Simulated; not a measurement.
# Mn2Sn: how settings move the results, part 4 of 4

Aim, for Mn2Sn: test the length of the Broyden history.

DFT PBE, scalar-relativistic, plane waves, PAW. The steps go on from the part before.

### 6 Length of the Broyden history: 8

File input.yaml:

```yaml
crystal:
  lattice:
    - [4.3799994507, 0.0, 0.0]
    - [-2.1899997253, 3.7931907929, 0.0]
    - [0.0, 0.0, 5.5]
  atoms:
    - { symbol: Mn, position: [0.0, 0.0, 0.0], spin: 3.34 }
    - { symbol: Mn, position: [0.0, 0.0, 0.5], spin: 3.34 }
    - { symbol: Mn, position: [0.3333333333, 0.6666666667, 0.75], spin: 3.08 }
    - { symbol: Mn, position: [0.6666666667, 0.3333333333, 0.25], spin: 3.08 }
    - { symbol: Sn, position: [0.3333333333, 0.6666666667, 0.25] }
    - { symbol: Sn, position: [0.6666666667, 0.3333333333, 0.75] }
basis:
  ecutwfc: 420
kpoints:
  mp_grid: { grid: [12, 12, 8] }
hamiltonian:
  xc: pbe
scf:
  occupations: { method: gaussian, width: 0.1 }
  mixing: { ndim: 8, algorithm: broyden }
  max_iter: 120
  lower_state_search: "off"
  initial_density: { chi_scale: 0, normalization: atom }
output:
  forces: true
  stress: true
  eigenvalues: true
  populations: true
magnetization:
  spin_polarized: true
```

Started as:

```sh
dft run input.yaml --threads 1 --pin off --max-ram 2560MiB --backend cpu --events-out ev --progress --plain --runs-dir out
```

The program printed:

```text
Warning: RAYON_NUM_THREADS=1 ignored (pool sized by the plan → 1); use --threads N
Engine: dft, x86_64-unknown-linux-gnu
Pseudopotentials: kind: paw
Pseudopotential: Mn, paw, valence charge 15, recommended cutoff 420 eV (normal), Mn.paw
Pseudopotential: Sn, paw, valence charge 14, recommended cutoff 420 eV (normal), Sn.paw
Functional definition: PBE
  parameter kappa = 0.804
  parameter beta = 0.06672455060314922
  exchange = pbe_x(kappa = kappa, mu = beta*pi^2/3)
  correlation = pbe_c(beta = beta)
Crystal: 6 atoms, lattice volume = 91.378 Å³
Basis set: ecut = 420 eV, 1813 PW (Γ), exchange–correlation on 60×60×80 points (8 copies of the dense FFT grid, shifted against one another)
Bands: 61, of which v1, the nominal top of the filled ones, is band 44 counted from 1 (43 counted from 0)
Symmetry: 24 space group operations
Space group: P63/mmc (ITA 194), of the structure as read, at distance tolerance 4.5e-5 Å
Magnetic group: BNS 194.263 (UNI 1493), of the structure as read, at distance tolerance 4.5e-5 Å
k-points: 95 of 1152
Non-local potential: Mn, projectors of the file, l = 0: 3, l = 1: 2, l = 2: 3, l = 3: 1
Non-local potential: Sn, projectors of the file, l = 0: 2, l = 1: 2, l = 2: 2, l = 3: 2
PAW form: soft (Blöchl's): semilocal exchange-correlation on the pseudo side does not see the compensation charge
PAW one-centre angular grid: Mn, 590 points (default); XC on 64 Gauss nodes
PAW one-centre angular grid: Sn, 590 points (default); XC on 64 Gauss nodes
Initial density: superposition of atomic densities (neutral atoms: chi_scale 0, normalization atom)
Starting moments: Σ|m| = 12.84 μB on 4 of 6 sites
Initial wavefunctions: pseudopotential atomic-orbital guess
Functional: x = pbe(κ = 0.804, μ = 0.2195149727645171), c = pbe(β = 0.06672455060314922)
SCF iter   1: F=—  HF=-27643.174456 eV  |F-HF|=—  |Δ(HF+E_count)|=         —  Δρ=3.31e-2 (↑3.19e-2 ↓3.31e-2)  dr2=4.30e0  dr2_m=1.24e-1  M=11.797 μB ∫|m|=12.325 μB  β_m=0.30  ethr=3.10e-3  ⟨swp⟩=6.1  Hψ=45522  notcnv=0  defer=92
preconditioner: auto → Kerker (q_TF=auto, 2.711 Å⁻¹)  [metal: Δε(μ)=0.011 eV  Ē_g=12.941 eV  σ=0.100 eV  W_gap=0.06  n_scr=22 (ndim 8)  ℏωp=29.1 eV  f_vac=0.000  D(μ)=3.65/eV (n_scr^D=22)]
spin=Collinear: Kerker preconditioning applied to the charge; magnetization (m = ρ↑ − ρ↓) channel mixes plain (no charge-response kernel on spin).
SCF iter   2: F=—  HF=-27642.759180 eV  |F-HF|=—  |Δ(HF+E_count)|=   4.15e-1  Δρ=2.71e-2 (↑1.79e-2 ↓2.71e-2)  dr2=2.21e0  dr2_m=8.30e-2  M=11.758 μB ∫|m|=12.312 μB  β_m=1.20  ethr=3.10e-3  ⟨swp⟩=2.0  Hψ=16095  notcnv=0  defer=1044
Mixer restart at iter 2: flushing history
spin-set hold released at iteration 2 (the charge has settled, or the pull on large starting moments outlasts its swing): the magnetisation degrees of freedom join the quasi-Newton model from the next iteration; the mixer history was flushed
SCF iter   3: F=—  HF=-27642.700879 eV  |F-HF|=—  |Δ(HF+E_count)|=   5.83e-2  Δρ=2.24e-2 (↑1.53e-2 ↓2.24e-2)  dr2=1.59e0  dr2_m=2.02e-2  M=11.578 μB ∫|m|=12.292 μB  β_m=1.20  ethr=2.51e-3  ⟨swp⟩=2.1  Hψ=13487  notcnv=0  defer=1044  κ⁻¹=1.0e0(r=1)
SCF iter   4: F=—  HF=-27642.610568 eV  |F-HF|=—  |Δ(HF+E_count)|=   9.03e-2  Δρ=9.40e-3 (↑9.11e-3 ↓9.40e-3)  dr2=4.90e-1  dr2_m=1.97e-3  M=11.658 μB ∫|m|=12.367 μB  β_m=1.20  ethr=1.81e-3  ⟨swp⟩=2.0  Hψ=14396  notcnv=0  defer=1032  κ⁻¹=1.2e-2(r=2)
SCF iter   5: F=—  HF=-27642.494192 eV  |F-HF|=—  |Δ(HF+E_count)|=   1.16e-1  Δρ=4.67e-3 (↑4.67e-3 ↓3.51e-3)  dr2=6.42e-2  dr2_m=2.53e-3  M=11.712 μB ∫|m|=12.420 μB  β_m=1.20  ethr=5.57e-4  ⟨swp⟩=2.1  Hψ=16359  notcnv=0  defer=1030  κ⁻¹=4.3e-3(r=3)
SCF iter   6: F=—  HF=-27642.475935 eV  |F-HF|=—  |Δ(HF+E_count)|=   1.83e-2  Δρ=2.01e-3 (↑1.55e-3 ↓2.01e-3)  dr2=8.62e-3  dr2_m=1.48e-4  M=11.731 μB ∫|m|=12.434 μB  β_m=1.20  ethr=7.29e-5  ⟨swp⟩=2.4  Hψ=18318  notcnv=0  defer=1027  κ⁻¹=1.3e-3(r=4)
SCF iter   7: F=—  HF=-27642.472145 eV  |F-HF|=—  |Δ(HF+E_count)|=   3.79e-3  Δρ=1.12e-3 (↑8.06e-4 ↓1.12e-3)  dr2=2.08e-3  dr2_m=8.52e-5  M=11.745 μB ∫|m|=12.447 μB  β_m=1.20  ethr=9.79e-6  ⟨swp⟩=2.5  Hψ=16496  notcnv=0  defer=1025  κ⁻¹=1.2e-4(r=5)
SCF iter   8: F=—  HF=-27642.471495 eV  |F-HF|=—  |Δ(HF+E_count)|=   6.50e-4  Δρ=6.11e-4 (↑4.35e-4 ↓6.11e-4)  dr2=5.08e-4  dr2_m=3.37e-5  M=11.763 μB ∫|m|=12.466 μB  β_m=1.20  ethr=2.36e-6  ⟨swp⟩=2.0  Hψ=14041  notcnv=0  defer=1025  κ⁻¹=1.5e-5(r=6)
SCF iter   9: F=—  HF=-27642.471582 eV  |F-HF|=—  |Δ(HF+E_count)|=   8.72e-5  Δρ=3.08e-4 (↑2.95e-4 ↓3.08e-4)  dr2=1.67e-4  dr2_m=1.03e-5  M=11.775 μB ∫|m|=12.480 μB  β_m=1.20  ethr=5.77e-7  ⟨swp⟩=2.4  Hψ=15834  notcnv=0  defer=1025  κ⁻¹=1.0e-5(r=7)
SCF iter  10: F=—  HF=-27642.471662 eV  |F-HF|=—  |Δ(HF+E_count)|=   8.00e-5  Δρ=1.48e-4 (↑1.48e-4 ↓1.43e-4)  dr2=5.53e-5  dr2_m=4.51e-6  M=11.784 μB ∫|m|=12.489 μB  β_m=1.20  ethr=1.90e-7  ⟨swp⟩=2.0  Hψ=15959  notcnv=0  defer=1025  κ⁻¹=1.5e-6(r=8)
SCF iter  11: F=—  HF=-27642.471694 eV  |F-HF|=—  |Δ(HF+E_count)|=   3.19e-5  Δρ=1.23e-4 (↑1.06e-4 ↓1.23e-4)  dr2=3.77e-5  dr2_m=3.30e-6  M=11.785 μB ∫|m|=12.490 μB  β_m=1.20  ethr=6.29e-8  ⟨swp⟩=1.0  Hψ=10661  notcnv=0  defer=1025  κ⁻¹=2.4e-7(r=8)
SCF iter  12: F=—  HF=-27642.471762 eV  |F-HF|=—  |Δ(HF+E_count)|=   6.78e-5  Δρ=4.68e-5 (↑4.68e-5 ↓3.39e-5)  dr2=3.64e-6  dr2_m=2.27e-7  M=11.795 μB ∫|m|=12.500 μB  β_m=1.20  ethr=4.28e-8  ⟨swp⟩=2.0  Hψ=19009  notcnv=0  defer=1025  κ⁻¹=3.1e-7(r=8)
SCF iter  13: F=—  HF=-27642.471765 eV  |F-HF|=—  |Δ(HF+E_count)|=   3.84e-6  Δρ=3.00e-5 (↑2.80e-5 ↓3.00e-5)  dr2=1.89e-6  dr2_m=6.19e-8  M=11.795 μB ∫|m|=12.501 μB  β_m=1.20  ethr=4.13e-9  ⟨swp⟩=1.9  Hψ=13847  notcnv=0  defer=1025  κ⁻¹=2.2e-6(r=8)
SCF iter  14: F=—  HF=-27642.471768 eV  |F-HF|=—  |Δ(HF+E_count)|=   2.89e-6  Δρ=2.67e-5 (↑2.67e-5 ↓1.18e-5)  dr2=8.63e-7  dr2_m=6.72e-8  M=11.797 μB ∫|m|=12.503 μB  β_m=1.20  ethr=2.15e-9  ⟨swp⟩=2.0  Hψ=19008  notcnv=0  defer=1025  κ⁻¹=1.9e-5(r=8)
SCF iter  15: F=—  HF=-27642.471769 eV  |F-HF|=—  |Δ(HF+E_count)|=   3.78e-7  Δρ=7.53e-6 (↑7.53e-6 ↓6.86e-6)  dr2=1.29e-7  dr2_m=2.26e-9  M=11.797 μB ∫|m|=12.502 μB  β_m=1.20  ethr=9.81e-10  ⟨swp⟩=2.0  Hψ=18938  notcnv=0  defer=1025  κ⁻¹=1.5e-5(r=8)
SCF iter  16: F=—  HF=-27642.471769 eV  |F-HF|=—  |Δ(HF+E_count)|=   2.77e-8  Δρ=4.53e-6 (↑4.53e-6 ↓4.19e-6)  dr2=4.42e-8  dr2_m=1.51e-10  M=11.796 μB ∫|m|=12.502 μB  β_m=1.20  ethr=1.14e-10  ⟨swp⟩=10.3  Hψ=57748  notcnv=0  κ⁻¹=3.0e-5(r=8)
SCF iter  17: F=-27642.471769 eV  HF=-27642.471769 eV  |F-HF|=1.62e-8  |Δ(HF+E_count)|=   8.91e-8  Δρ=2.22e-6 (↑1.71e-6 ↓2.22e-6)  dr2=3.88e-9  dr2_m=9.69e-10  M=11.796 μB ∫|m|=12.502 μB  ethr=5.02e-11  ⟨swp⟩=4.0  Hψ=36499  notcnv=0
SCF 1 converged in 17 iterations: F = -27642.471769 eV  dr2 = 3.88e-9
this state was not tested for a lower state beside it, because the mixer in use, unlike msr1, does not test its closes by its own steps (another_mixer; see scf.mixing.algorithm and scf.lower_state_search)
SCF converged after 17 iterations
Magnetization: 11.7965 μB (49.8982 up, 38.1018 down)
Absolute magnetization: 12.5072 μB (∫|ρ↑−ρ↓|, with the PAW one-centre terms)
Spin contamination: 0.2353 ħ² per cell (⟨S²⟩ above its minimum at these occupations)
Per-site moments (μB) at R_I (Å): [(3.032064776420272, 1.1343750000000001), (3.0320647764202704, 1.1343750000000001), (2.8022879147752775, 1.0431274680431122), (2.8022879147752775, 1.0431274680431122), (-0.06883051951348036, 1.0431274680431122), (-0.06883051951348002, 1.0431274680431122)]
Free energy (F): -27642.471769 eV
Harris-Foulkes:  -27642.471769 eV  (|F-HF|=1.62e-8)
Internal energy: -27642.453599 eV  (E = F + TS)
E sigma→0 (E₀):  -27642.462684 eV
Entropy (-TS):   -0.018170 eV (-3.028 meV/atom)
Fermi energy:    16.529901 eV
--- Per-component energies (eV) ---
  E_band       = -858.268046
  E_kinetic    = 1605.988880
  E_local      = -8614.031166  (includes V_loc(G=0)·N_el)
  E_nonlocal   = 922.682983
  E_hartree    = 3972.062031
  E_xc         = -1219.907431
  E_vxc        = -775.177721  (∫ρ·V_xc dr)
  E_paw        = -13495.431323  (= ΣΔE_a)
  E_vpaw       = -1941.853727  (= ΣTr[D̂ρ^β])
  E_aug_tail   = -0.000039  (compensation charges beyond the density's cutoff)
  E_ewald      = -10813.817533
  E_smearing   = -0.018170  (= −TS)
  E_closure    = -0.000000  (closes the sum)
  Σ components = -27642.471769   (vs F -27642.471769, Δ=0.00e0)
--- Forces (eV/Å), atoms counted from 1 ---
  atom   1  Mn     0.00000000    -0.00000000    -0.00000000
  atom   2  Mn     0.00000000    -0.00000000     0.00000000
  atom   3  Mn     0.00000000    -0.00000000     0.00000000
  atom   4  Mn     0.00000000     0.00000000     0.00000000
  atom   5  Sn     0.00000000    -0.00000000     0.00000000
  atom   6  Sn    -0.00000000     0.00000000     0.00000000
  max |Σ_I F_I| component: 2.31e-17 eV/Å
--- Stress (GPa, compression-positive) ---
        9.455481      -0.000000       0.000000
       -0.000000       9.455481       0.000000
        0.000000       0.000000       1.409116
  P = ⅓ Tr σ = 6.7734 GPa (67.734 kbar)
--- Band table (eV; the first three rows and the last of 190) ---
  k-point 0 ↑: bands = ["-63.9108", "-63.8941", "-63.8890", "-63.8865", "-32.8344", "-32.8298", "-32.7123", "-32.6938", "-32.6938", "-32.6599", "-32.6599", "-32.6045", "-32.6045", "-32.5821", "-32.5821", "-32.5716", "-4.8937", "-4.8781", "-4.8432", "-4.8432", "-4.8227", "-4.8227", "-4.8209", "-4.8209", "-4.7743", "-4.7743", "5.2939", "8.9160", "10.9808", "12.0636", "12.0636", "13.1283", "13.2248", "13.2248", "13.2744", "13.2744", "13.7343", "13.7343", "14.5796", "14.5796", "14.8731", "15.1341", "15.1341", "15.3316", "15.3316", "15.5435", "15.9636", "15.9636", "16.6120", "18.7441", "19.2306", "19.2306", "19.3425", "19.3425", "19.5973", "20.4734", "20.7775", "20.7775", "23.5711", "23.5711", "23.9407"]
  k-point 1 ↑: bands = ["-63.9102", "-63.8950", "-63.8886", "-63.8865", "-32.8344", "-32.8301", "-32.7069", "-32.6928", "-32.6928", "-32.6617", "-32.6617", "-32.6032", "-32.6032", "-32.5827", "-32.5827", "-32.5770", "-4.8917", "-4.8773", "-4.8437", "-4.8437", "-4.8242", "-4.8242", "-4.8178", "-4.8178", "-4.7752", "-4.7752", "5.3758", "8.5941", "11.2420", "12.0819", "12.0819", "13.0169", "13.0169", "13.1559", "13.4470", "13.4470", "13.7221", "13.7221", "14.6414", "14.6414", "14.8071", "15.1342", "15.1342", "15.3340", "15.3340", "15.5183", "15.9257", "15.9257", "16.7789", "18.7640", "19.2632", "19.2640", "19.2640", "19.4342", "19.4342", "20.6716", "20.6716", "20.8032", "23.1139", "23.1139", "23.6025"]
  k-point 2 ↑: bands = ["-63.9086", "-63.8972", "-63.8879", "-63.8866", "-32.8341", "-32.8308", "-32.6916", "-32.6897", "-32.6897", "-32.6663", "-32.6663", "-32.5998", "-32.5998", "-32.5923", "-32.5845", "-32.5845", "-4.8866", "-4.8756", "-4.8438", "-4.8438", "-4.8281", "-4.8281", "-4.8101", "-4.8101", "-4.7782", "-4.7782", "5.6193", "7.9277", "11.7529", "12.1381", "12.1381", "12.7800", "12.7800", "13.1905", "13.5839", "13.5839", "13.7014", "13.7014", "14.6675", "14.7960", "14.7960", "15.1348", "15.1348", "15.3451", "15.3451", "15.3726", "15.8179", "15.8179", "17.2813", "18.7988", "18.8861", "19.3653", "19.3653", "19.7022", "19.7022", "20.4132", "20.4132", "21.2521", "22.2949", "22.2949", "23.0252"]
  k-point 94 ↓: bands = ["-60.8288", "-60.8288", "-60.6140", "-60.6140", "-29.6958", "-29.6958", "-29.6883", "-29.6883", "-29.6629", "-29.6629", "-29.4489", "-29.4489", "-29.4354", "-29.4354", "-29.4271", "-29.4271", "-4.8935", "-4.8935", "-4.8568", "-4.8568", "-4.8490", "-4.8490", "-4.8447", "-4.8447", "-4.8360", "-4.8360", "8.3885", "8.3885", "11.2658", "11.2658", "12.1308", "12.1308", "14.7344", "14.7344", "16.0056", "16.0056", "16.0613", "16.0613", "16.5854", "16.5854", "17.0046", "17.0046", "17.7877", "17.7877", "17.9521", "17.9521", "18.1023", "18.1023", "18.2162", "18.2162", "18.9858", "18.9858", "23.0466", "23.0466", "23.0690", "23.0690", "24.4612", "24.4612", "25.0749", "25.0749", "25.8926"]
--- Löwdin populations: 6 sites ---
  site symbol       q [e]    m [muB]
     0     Mn     14.5129     3.1626
     1     Mn     14.5129     3.1626
     2     Mn     14.5667     3.0100
     3     Mn     14.5667     3.0100
     4     Sn     14.5873    -0.2546
     5     Sn     14.5873    -0.2546
  spilling = 0.007570 (of n_electrons = 88.000000)
```

It took 69 s on 1 thread of Intel Xeon Platinum 8488C (Sapphire Rapids), shared host; peak memory 0.95 GiB.

Result: -4607.0771 eV/atom at zero smearing, pressure 6.77 GPa and no gap on the mesh. Site moments in spheres: Mn +3.03 (×2), Mn +2.80 (×2), Sn -0.07 (×2) μB; cell moment 11.80 μB. The log warns that the state wasn't tested for a lower one.

### 7 Summary: the length of the Broyden history

All start from plain superposed atomic densities. The mixer is switched to Broyden's for this series.

```
length of the Broyden history  converged  SCF cycles  energy above the lowest (meV/atom)  CPU time
                            1        yes          37                                0.00   1.8 min
                            2        yes          23                                0.00      80 s
                            5        yes          18                                0.00      71 s
                            8        yes          17                                0.00      69 s
```

Times: CPU seconds on a shared machine, a rough guide.

Residual dr2 (eV) at cycles 1, 3, 5 and 9:

```
length of the Broyden history        1        3        5        9
                            1  4.3e+00  1.6e+00  2.9e-01  3.0e-02
                            2  4.3e+00  1.6e+00  6.4e-02  7.5e-04
                            5  4.3e+00  1.6e+00  6.4e-02  1.7e-04
                            8  4.3e+00  1.6e+00  6.4e-02  1.7e-04
```

### 8 Outcome

What follows sums up all 4 parts.

| quantity | value |
| --- | --- |
| fewest cycles, length of the Broyden history | 17 with 8 |

**Reading.** For the length of the Broyden history, the fewest cycles, 17, come with 8; the most, 37, with 1. All converged runs end on the same energy: here the setting changes the path, not the answer.
